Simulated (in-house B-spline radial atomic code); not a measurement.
# Ra: ionisation energy by several methods

Wanted: one ionisation energy, Ra to configuration [Rn] 7s1, up the ladder of functionals.

Method: non-relativistic, several functionals, spin-polarised, exact exchange averaged over the configuration; spherical all-electron atom at the radial basis limit. Code: in-house B-spline radial atomic code version 1.

**Experimental background.**

From NIST Atomic Spectra Database: ionisation energy of Ra 5.27842 eV.

The results are compared with them further down.

## Step 1: The atom as given

* element: radium (Z = 88)
* charge: 0
* electrons: 88
* configuration: [Rn] 7s2
* nucleus: point

Outer shells as boxes (Hund's rule):

[Rn] 7s2
```
[Rn] core
7s [↑↓]
```

Where spins are not typed, each open shell is filled with up spins first.

## Step 2: PBE0

Settings, as recorded:

```ini
Z = 88
electrons = 88.0
configuration = [Rn] 7s2
hamiltonian = nr
method = pbe0
spin_polarised = True
exact_exchange = averaged over the configuration
```

Launch:

```
> python run_scf.py task.json out
```

One command runs all members of the session, one after another, from task.json.

Results of the run (chosen fields of its result record, rounded):

```text
status: converged
scf [iteration, energy, orbital gradient]:
  - [1, -23095.0257697, 1.16]
  - [2, -23096.5358713, 0.315]
  - [3, -23098.5256985, 0.0348]
  - [4, -23098.5516747, 0.0116]
  - [5, -23098.5546527, 0.00194]
  - [6, -23098.5548454, 0.000677]
  - [7, -23098.5548651, 0.000277]
  - [8, -23098.5548668, 7.22e-05]
  - [9, -23098.554867, 9.02e-06]
  - [10, -23098.554867, 1.27e-06]
  - [11, -23098.554867, 8.1e-08]
energy [hartree]: {"total": -23098.5548671, "kinetic": 23093.6503991, "nuclear": -54832.3484511, "coulomb": 9045.76711984, "exact_exchange": -100.336410528, "xc": -305.287524365}
orbitals [hartree, bohr; up spins, the down spins are equal]:
  - ["name", "occ", "eps", "<r>", "<r^2>", "<1/r>", "r_max", "density_at_nucleus", "spin_orbit_zeta"]
  - ["1s up", 1.0, -3370.8641, 0.017189, 0.00039473, 87.443, 0.011413, 214240.0, "-"]
  - ["2s up", 1.0, -579.97839, 0.072066, 0.0060835, 20.695, 0.061817, 23964.0, "-"]
  - ["2p up", 3.0, -559.97037, 0.060821, 0.0044748, 20.731, 0.047882, "-", 55.922]
  - ["3s up", 1.0, -143.99995, 0.18008, 0.036927, 8.1146, 0.16756, 5496.2, "-"]
  - ["3p up", 3.0, -134.31866, 0.17104, 0.033792, 8.0728, 0.1572, "-", 12.493]
  - ["3d up", 5.0, -116.29938, 0.14856, 0.02571, 8.0141, 0.12284, "-", 2.06]
  - ["4s up", 1.0, -35.279478, 0.38755, 0.16891, 3.6377, 0.36779, 1438.6, "-"]
  - ["4p up", 3.0, -30.8811, 0.38814, 0.17063, 3.5568, 0.36514, "-", 3.1362]
  - ["4d up", 5.0, -22.724254, 0.387, 0.17209, 3.396, 0.35382, "-", 0.46621]
  - ["5s up", 1.0, -7.4360092, 0.82072, 0.75148, 1.6361, 0.77237, 338.78, "-"]
  - ["5p up", 3.0, -5.7879448, 0.86271, 0.83418, 1.5429, 0.80127, "-", 0.68101]
  - ["4f up", 7.0, -11.498171, 0.38037, 0.16984, 3.1315, 0.3046, "-", 0.090724]
  - ["5d up", 5.0, -2.9499879, 0.98454, 1.1012, 1.3296, 0.87807, "-", 0.079989]
  - ["6s up", 1.0, -1.1379687, 1.8838, 3.9597, 0.67872, 1.7102, 59.261, "-"]
  - ["6p up", 3.0, -0.68817805, 2.1426, 5.1625, 0.5935, 1.8963, "-", 0.099194]
  - ["7s up", 1.0, -0.12569562, 5.2724, 31.172, 0.23249, 4.6355, 5.7011, "-"]
sum_r [bohr^k]: {"-1": 623.0949, "1": 59.54547, "2": 124.7909}
density_at_nucleus [bohr^-3]: 491094.7
spin_density_at_nucleus [bohr^-3]: 0.0
mass_velocity [hartree]: -5141.816
darwin [hartree]: 3614.918
radius_at_0.001 [bohr]: 5.74
radius_enclosing_fraction [bohr]: {"0.5": 0.3599, "0.9": 1.591, "0.99": 5.353}
slater [hartree]:
  F0(6p up,6p up): 0.42046
  F2(6p up,6p up): 0.23058
  F0(6p up,6p down): 0.42046
  F2(6p up,6p down): 0.23058
  F0(6p up,7s up): 0.21226
  G1(6p up,7s up): 0.013378
  F0(6p up,7s down): 0.21226
  F0(6p down,6p down): 0.42046
  F2(6p down,6p down): 0.23058
  F0(6p down,7s up): 0.21226
  F0(6p down,7s down): 0.21226
  G1(6p down,7s down): 0.013378
  F0(7s up,7s up): 0.17105
  F0(7s up,7s down): 0.17105
  F0(7s down,7s down): 0.17105
ionisation_energy [hartree]: 0.173622295
```

Wall time 1.2 s (1 thread, shared host).

The run also solves the next ion with the same method; the record keeps the difference, ionisation_energy. radius_at_0.001 is where the density falls to 0.001 electrons per bohr³.

Radial density 4πr²n(r) and radial functions P(r) = rR(r):

```tsv
r (bohr)	4πr²n	6p down	7s down
0.00198	17.08	0.0022	0.0140
0.00320	36.00	0.0056	0.0202
0.00518	66.74	0.0133	0.0268
0.00838	100.7	0.0302	0.0305
0.0136	113.8	0.0624	0.0241
0.0219	105.3	0.1083	-0.0003
0.0355	133.4	0.1373	-0.0377
0.0574	160.9	0.0669	-0.0437
0.0929	137.5	-0.1263	0.0258
0.150	150.7	-0.1555	0.0642
0.243	97.99	0.1908	-0.0624
0.393	97.06	0.1359	-0.0445
0.636	34.17	-0.3980	0.1430
1.03	20.96	0.0160	-0.0668
1.67	7.170	0.7695	-0.2132
2.69	2.537	0.5785	0.1852
4.36	0.6117	0.1317	0.4998
7.05	0.2126	0.0085	0.3257
11.4	0.008040	0.0001	0.0634
18.5	1.252e-05	0.0000	0.0025
```

On the record's full grid the radial density has clear maxima near r = 0.014, 0.057, 0.12, 0.31 bohr.

## Step 3: M06-2X

The settings differ from step 2 so:

```diff
@@ -4,3 +4,3 @@
 hamiltonian = nr
-method = pbe0
+method = m062x
 spin_polarised = True
```

Main fields:

```text
status: converged
scf [iteration, energy, orbital gradient]:
  - [1, -23100.8818172, 0.362]
  - [2, -23100.9074657, 0.0056]
  - [3, -23100.9078805, 0.00151]
  - [4, -23100.9079035, 0.000849]
  - [5, -23100.9079182, 0.000429]
  - [6, -23100.9079212, 0.000216]
  - [7, -23100.907922, 8.97e-05]
  - [8, -23100.9079221, 9.53e-06]
  - [9, -23100.9079222, 1.79e-06]
  - [10, -23100.9079222, 2.63e-07]
energy [hartree]: {"total": -23100.9079222, "kinetic": 23095.7792384, "nuclear": -54837.4667762, "coulomb": 9048.8146548, "exact_exchange": -216.720980242, "xc": -191.314058909}
orbitals [hartree, bohr; up spins, the down spins are equal]:
  - ["name", "occ", "eps", "<r>"]
  - ["1s up", 1.0, -3376.4306, 0.017195]
  - ["2s up", 1.0, -581.98751, 0.072098]
  - ["2p up", 3.0, -562.23511, 0.060813]
  - ["3s up", 1.0, -145.0132, 0.1803]
  - ["3p up", 3.0, -135.36586, 0.17114]
  - ["3d up", 5.0, -117.24456, 0.14859]
  - ["4s up", 1.0, -35.723421, 0.38856]
  - ["4p up", 3.0, -31.350604, 0.38874]
  - ["4d up", 5.0, -23.17458, 0.38707]
  - ["5s up", 1.0, -7.6419155, 0.82027]
  - ["5p up", 3.0, -5.9677722, 0.86255]
  - ["4f up", 7.0, -11.840259, 0.38018]
  - ["5d up", 5.0, -3.0530317, 0.9858]
  - ["6s up", 1.0, -1.23269, 1.8732]
  - ["6p up", 3.0, -0.74243107, 2.1307]
  - ["7s up", 1.0, -0.14063701, 5.2365]
sum_r [bohr^k]: {"-1": 623.153, "1": 59.39702, "2": 123.6381}
ionisation_energy [hartree]: 0.183538021
```

Wall time 1.4 s (1 thread, shared host).

Meta-GGA runs start from a PBE run whose iterations are not counted.

## Step 4: TPSSh

The settings differ from step 3 so:

```diff
@@ -4,3 +4,3 @@
 hamiltonian = nr
-method = m062x
+method = tpssh
 spin_polarised = True
```

Main fields:

```text
status: converged
scf [iteration, energy, orbital gradient]:
  - [1, -23097.9171959, 0.136]
  - [2, -23097.9231565, 0.00255]
  - [3, -23097.9232664, 0.0008]
  - [4, -23097.9232771, 0.000469]
  - [5, -23097.9232828, 0.000143]
  - [6, -23097.9232833, 4.39e-05]
  - [7, -23097.9232833, 7.87e-06]
  - [8, -23097.9232833, 2.46e-06]
  - [9, -23097.9232833, 6.04e-07]
energy [hartree]: {"total": -23097.9232833, "kinetic": 23093.0280441, "nuclear": -54830.1199084, "coulomb": 9044.12872369, "exact_exchange": -40.13125865, "xc": -364.82888401}
orbitals [hartree, bohr; up spins, the down spins are equal]:
  - ["name", "occ", "eps", "<r>"]
  - ["1s up", 1.0, -3368.927, 0.017186]
  - ["2s up", 1.0, -578.64523, 0.072058]
  - ["2p up", 3.0, -558.64531, 0.060817]
  - ["3s up", 1.0, -143.31977, 0.18005]
  - ["3p up", 3.0, -133.66564, 0.17103]
  - ["3d up", 5.0, -115.71866, 0.14856]
  - ["4s up", 1.0, -34.95038, 0.38759]
  - ["4p up", 3.0, -30.567123, 0.38825]
  - ["4d up", 5.0, -22.45057, 0.3872]
  - ["5s up", 1.0, -7.3023532, 0.82118]
  - ["5p up", 3.0, -5.6763401, 0.86297]
  - ["4f up", 7.0, -11.307498, 0.38055]
  - ["5d up", 5.0, -2.8863735, 0.98447]
  - ["6s up", 1.0, -1.094596, 1.8865]
  - ["6p up", 3.0, -0.66305345, 2.1416]
  - ["7s up", 1.0, -0.11577227, 5.3162]
sum_r [bohr^k]: {"-1": 623.0695, "1": 59.63928, "2": 125.7148}
ionisation_energy [hartree]: 0.172350959
```

It took 1.2 s on 1 thread, shared host.

## Step 5: B97-1

The settings differ from step 4 so:

```diff
@@ -4,3 +4,3 @@
 hamiltonian = nr
-method = tpssh
+method = b97_1
 spin_polarised = True
```

Main fields:

```text
status: converged
scf [iteration, energy, orbital gradient]:
  - [1, -23095.0943043, 1.16]
  - [2, -23096.5274375, 0.323]
  - [3, -23098.6093776, 0.0342]
  - [4, -23098.6338747, 0.0116]
  - [5, -23098.6364538, 0.00195]
  - [6, -23098.6366166, 0.000656]
  - [7, -23098.6366306, 0.000153]
  - [8, -23098.6366311, 4.12e-05]
  - [9, -23098.6366312, 2.3e-06]
  - [10, -23098.6366312, 1.94e-07]
energy [hartree]: {"total": -23098.6366312, "kinetic": 23093.2858774, "nuclear": -54832.3470208, "coulomb": 9046.12414842, "exact_exchange": -84.2792835089, "xc": -321.420352701}
orbitals [hartree, bohr; up spins, the down spins are equal]:
  - ["name", "occ", "eps", "<r>"]
  - ["1s up", 1.0, -3369.7473, 0.01719]
  - ["2s up", 1.0, -579.57009, 0.07207]
  - ["2p up", 3.0, -559.59347, 0.060822]
  - ["3s up", 1.0, -143.80049, 0.18011]
  - ["3p up", 3.0, -134.13663, 0.17106]
  - ["3d up", 5.0, -116.15492, 0.14856]
  - ["4s up", 1.0, -35.139114, 0.38779]
  - ["4p up", 3.0, -30.756407, 0.38835]
  - ["4d up", 5.0, -22.630731, 0.38713]
  - ["5s up", 1.0, -7.3843156, 0.82066]
  - ["5p up", 3.0, -5.7453456, 0.86264]
  - ["4f up", 7.0, -11.445107, 0.38036]
  - ["5d up", 5.0, -2.9263689, 0.98441]
  - ["6s up", 1.0, -1.1205054, 1.8829]
  - ["6p up", 3.0, -0.67621733, 2.1431]
  - ["7s up", 1.0, -0.11991633, 5.268]
sum_r [bohr^k]: {"-1": 623.0949, "1": 59.53932, "2": 124.8424}
ionisation_energy [hartree]: 0.180410553
```

Wall time 0.96 s (1 thread, shared host).

## Step 6: r2SCAN0

The settings differ from step 5 so:

```diff
@@ -4,3 +4,3 @@
 hamiltonian = nr
-method = b97_1
+method = r2scan0
 spin_polarised = True
```

Main fields:

```text
status: converged
scf [iteration, energy, orbital gradient]:
  - [1, -23099.0310677, 0.202]
  - [2, -23099.0467361, 0.00377]
  - [3, -23099.0468314, 0.0017]
  - [4, -23099.046844, 0.000846]
  - [5, -23099.0468488, 7.88e-05]
  - [6, -23099.0468491, 2.32e-05]
  - [7, -23099.0468491, 7.15e-06]
  - [8, -23099.0468491, 1.4e-06]
  - [9, -23099.0468491, 5e-07]
energy [hartree]: {"total": -23099.0468491, "kinetic": 23094.1570716, "nuclear": -54831.3587039, "coulomb": 9044.27926159, "exact_exchange": -100.341047769, "xc": -305.783430693}
orbitals [hartree, bohr; up spins, the down spins are equal]:
  - ["name", "occ", "eps", "<r>"]
  - ["1s up", 1.0, -3373.4912, 0.017191]
  - ["2s up", 1.0, -581.27284, 0.072064]
  - ["2p up", 3.0, -561.04538, 0.060831]
  - ["3s up", 1.0, -144.61161, 0.17999]
  - ["3p up", 3.0, -134.84062, 0.171]
  - ["3d up", 5.0, -116.67457, 0.14861]
  - ["4s up", 1.0, -35.635434, 0.38704]
  - ["4p up", 3.0, -31.174312, 0.3878]
  - ["4d up", 5.0, -22.914551, 0.38693]
  - ["5s up", 1.0, -7.5504235, 0.82125]
  - ["5p up", 3.0, -5.8756678, 0.86321]
  - ["4f up", 7.0, -11.579437, 0.38048]
  - ["5d up", 5.0, -2.9915409, 0.98493]
  - ["6s up", 1.0, -1.1615232, 1.8888]
  - ["6p up", 3.0, -0.70258639, 2.1441]
  - ["7s up", 1.0, -0.12595037, 5.3354]
sum_r [bohr^k]: {"-1": 623.0836, "1": 59.69684, "2": 126.3008}
ionisation_energy [hartree]: 0.167863181
```

Run time: 1.3 s. Hardware: 1 thread, shared host.

## Step 7: ωB97X

The settings differ from step 6 so:

```diff
@@ -4,3 +4,3 @@
 hamiltonian = nr
-method = r2scan0
+method = wb97x
 spin_polarised = True
```

Main fields:

```text
status: converged
scf [iteration, energy, orbital gradient]:
  - [1, -23095.875245, 1.18]
  - [2, -23097.6979435, 0.314]
  - [3, -23099.3772666, 0.0368]
  - [4, -23099.4025788, 0.0116]
  - [5, -23099.4061463, 0.00202]
  - [6, -23099.406379, 0.000871]
  - [7, -23099.4064166, 0.000296]
  - [8, -23099.406424, 7.31e-05]
  - [9, -23099.4064244, 3.79e-05]
  - [10, -23099.4064245, 9.32e-06]
  - [11, -23099.4064245, 1.01e-06]
  - [12, -23099.4064245, 2.07e-07]
energy [hartree]: {"total": -23099.4064245, "kinetic": 23094.5976451, "nuclear": -54833.4468355, "coulomb": 9045.92406051, "exact_exchange": -75.4742434683, "xc": -331.007051198}
orbitals [hartree, bohr; up spins, the down spins are equal]:
  - ["name", "occ", "eps", "<r>"]
  - ["1s up", 1.0, -3368.8803, 0.017189]
  - ["2s up", 1.0, -579.19909, 0.072068]
  - ["2p up", 3.0, -559.26335, 0.060819]
  - ["3s up", 1.0, -143.67665, 0.18011]
  - ["3p up", 3.0, -134.0365, 0.17105]
  - ["3d up", 5.0, -116.08934, 0.14855]
  - ["4s up", 1.0, -35.156723, 0.38771]
  - ["4p up", 3.0, -30.784995, 0.38828]
  - ["4d up", 5.0, -22.677248, 0.38707]
  - ["5s up", 1.0, -7.4768321, 0.82091]
  - ["5p up", 3.0, -5.8483407, 0.8628]
  - ["4f up", 7.0, -11.520465, 0.38033]
  - ["5d up", 5.0, -3.0401472, 0.98379]
  - ["6s up", 1.0, -1.2399299, 1.8922]
  - ["6p up", 3.0, -0.77429074, 2.1508]
  - ["7s up", 1.0, -0.17205204, 5.2584]
sum_r [bohr^k]: {"-1": 623.1074, "1": 59.57852, "2": 125.0396}
ionisation_energy [hartree]: 0.182038253
```

It took 7.4 s on 1 thread, shared host.

## Step 8: All methods side by side

| method | rung | total energy (hartree) | ΔSCF (eV) | −ε highest (eV) | ΔSCF less tabulated (eV) |
| --- | --- | --- | --- | --- | --- |
| PBE0 | global hybrid | -23098.5549 | 4.725 | 3.420 (7s up) | -0.554 |
| M06-2X | global hybrid | -23100.9079 | 4.994 | 3.827 (7s up) | -0.284 |
| TPSSh | global hybrid | -23097.9233 | 4.690 | 3.150 (7s up) | -0.589 |
| B97-1 | global hybrid | -23098.6366 | 4.909 | 3.263 (7s up) | -0.369 |
| r2SCAN0 | global hybrid | -23099.0468 | 4.568 | 3.427 (7s up) | -0.711 |
| ωB97X | range-separated hybrid | -23099.4064 | 4.954 | 4.682 (7s up) | -0.325 |

Against the tabulated ionisation energy, 5.27842 ± 2.5e-06 eV (measured; NIST Atomic Spectra Database), the best here is M06-2X (-0.284 eV) and the worst r2SCAN0 (-0.711 eV, or 13 %). These runs lack relativity altogether, which can outweigh the gaps between the methods, so the nearest may be so by luck. These runs leave out relativity, which matters at this nuclear charge.

What each method cost (CPU seconds, one thread, shared host; runs marked * also made radial tables):

| method | CPU time | miss (eV) |
| --- | --- | --- |
| B97-1 | 0.96 s | -0.369 |
| PBE0* | 1.2 s | -0.554 |
| TPSSh | 1.2 s | -0.589 |
| r2SCAN0 | 1.3 s | -0.711 |
| M06-2X* | 1.4 s | -0.284 |
| ωB97X | 7.4 s | -0.325 |
